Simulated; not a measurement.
# TaAs (112): surface energy and levels

The task, for TaAs: compute energy, relaxation and work function or band edges of the (112) face.

Program: an electronic-structure code. Level of theory: DFT PBEsol, scalar-relativistic, plane waves, PAW. These are calculated values, not measurements.

1 further run of the same task is left out (set aside as unsound or not needed).

**1. The structure to begin with**

The structure is tetragonal, space group I4_1md (No. 109). Conventional cell: a = 3.429 Å, b = 3.429 Å, c = 11.582 Å, α = 90.00°, β = 90.00°, γ = 90.00°. Ta (site symmetry 2mm) has 6 As at 2.59 to 2.60 Å as nearest neighbours. As (site symmetry 2mm) has 6 Ta at 2.59 to 2.60 Å as nearest neighbours.

As a file:

```cif
data_structure
_symmetry_space_group_name_H-M 'P 1'
_symmetry_Int_Tables_number 1
_cell_length_a 6.2782
_cell_length_b 6.2782
_cell_length_c 6.2782
_cell_angle_alpha 148.306
_cell_angle_beta 148.306
_cell_angle_gamma 45.433
_cell_volume 68.08
loop_
_atom_site_label
_atom_site_type_symbol
_atom_site_fract_x
_atom_site_fract_y
_atom_site_fract_z
_atom_site_occupancy
Ta1 Ta 0.50031 0.00031 0.50000 1
Ta2 Ta 0.75031 0.75031 0.00000 1
As1 As 0.08229 0.58229 0.50000 1
As2 As 0.33229 0.33229 0.00000 1
```

It goes back to an entry of the Materials Project.

This cell was relaxed beforehand with the same method: volume 17.02 Å³/atom, gap on the mesh none (metal).

**2. The bulk in the cell of the plane**

input.yaml reads:

```yaml
crystal:
  lattice:
    - [4.8489147271, 0.0, 0.0]
    - [0.0, 6.2781530306, 0.0]
    - [2.4244573636, 0.9362615851, 2.2363827383]
  atoms:
    - { symbol: Ta, position: [0.4996867463, -0.0006265074, 0.5006265074] }
    - { symbol: Ta, position: [0.2496867463, 0.4993734926, 0.5006265074] }
    - { symbol: As, position: [0.9177138337, 0.8354276674, 0.6645723326] }
    - { symbol: As, position: [0.6677138337, 0.3354276674, 0.6645723326] }
basis:
  ecutwfc: 420
kpoints:
  mp_grid: { grid: [7, 6, 15] }
hamiltonian:
  xc: pbesol
scf:
  occupations: { method: gaussian, width: 0.1 }
output:
  forces: true
  stress: true
  eigenvalues: true
  write_density: true
  write_potential: true
  elf: true
  volumetric_format: npy
```

Command:

```console
$ dft run input.yaml --threads 4 --pin off --max-ram 10240MiB --backend cpu --events-out ev --progress --plain --runs-dir out
```

The log of the run, shortened:

```text
Warning: crystal.symmetry: narrowed to the stabiliser of the k-point mesh — unitary ops 8 → 1; excluded 7 operations that carry a point of the 7×6×15 mesh (shift [0, 0, 0]) off the mesh (the run samples exactly the mesh kpoints.mp_grid names, as under crystal.symmetry.detect: false, and [...]
Warning: RAYON_NUM_THREADS=4 ignored (pool sized by the plan → 4); use --threads N
[...]
Pseudopotentials: kind: paw
Pseudopotential: Ta, paw, valence charge 13, recommended cutoff 420 eV (normal), Ta.paw
Pseudopotential: As, paw, valence charge 15, recommended cutoff 420 eV (normal), As.paw
Functional definition: PBEsol
[...]
Crystal: 4 atoms, lattice volume = 68.080 Å³
Basis set: ecut = 420 eV, 1363 PW (Γ), exchange–correlation on 72×90×48 points (8 copies of the dense FFT grid, shifted against one another)
[...]
SCF iter   7: F=-29241.504106 eV  HF=-29241.504106 eV  |F-HF|=1.51e-9  |Δ(HF+E_count)|=   8.55e-8  Δρ=3.65e-6  dr2=9.09e-9  ethr=1.79e-10  ⟨swp⟩=11.9  Hψ=72209  notcnv=0
[...]
SCF converged after 7 iterations
Free energy (F): -29241.504106 eV
[...]
E sigma→0 (E₀):  -29241.503541 eV
Entropy (-TS):   -0.001130 eV (-0.282 meV/atom)
Fermi energy:    17.330137 eV
[...]
--- Forces (eV/Å), atoms counted from 1 ---
  atom   1  Ta    -0.00073116    -0.00172481     0.00371347
  atom   2  Ta     0.00021262     0.00486941    -0.00290472
  atom   3  As     0.00059277    -0.00226239    -0.00056131
  atom   4  As    -0.00007421    -0.00089469    -0.00024221
[...]
--- Stress (GPa, compression-positive) ---
        0.019951       0.017774       0.016446
        0.017774      -0.074567       0.037279
        0.016446       0.037279       0.007756
  P = ⅓ Tr σ = -0.0156 GPa (-0.156 kbar)
--- Band table (eV; the first three rows and the last of 316) ---
[...]
```

Run time: 49 s. Hardware: 4 threads of AMD EPYC (Zen 3), shared host; peak memory 0.82 GiB.

Bulk reference and slab share their plane, in-plane mesh and smearing. Its energy with the smearing taken to zero: -7310.3759 eV/atom.

**3. The (112) slab**

Planes are indexed in the bulk's conventional cell (I4_1md (No. 109)), a = 3.429 Å, b = 3.429 Å, c = 11.582 Å, α = 90.00°, β = 90.00°, γ = 90.00°.

Cut from the relaxed bulk: a (112) slab, 11.5 Å thick as cut, with 15 Å of vacuum; its outer planes are As (top) and Ta (bottom).

The slab as cut. Layers, bottom to top:

```
plane  atoms per cell  height over the lowest (Å)
    1             Ta2                        0.00
    2             As2                        0.37
    3             Ta2                        2.24
    4             As2                        2.60
    5             Ta2                        4.47
    6             As2                        4.84
    7             Ta2                        6.71
    8             As2                        7.08
    9             Ta2                        8.95
   10             As2                        9.31
   11             Ta2                       11.18
   12             As2                       11.55
```

(Continued in part 2 of 3.)
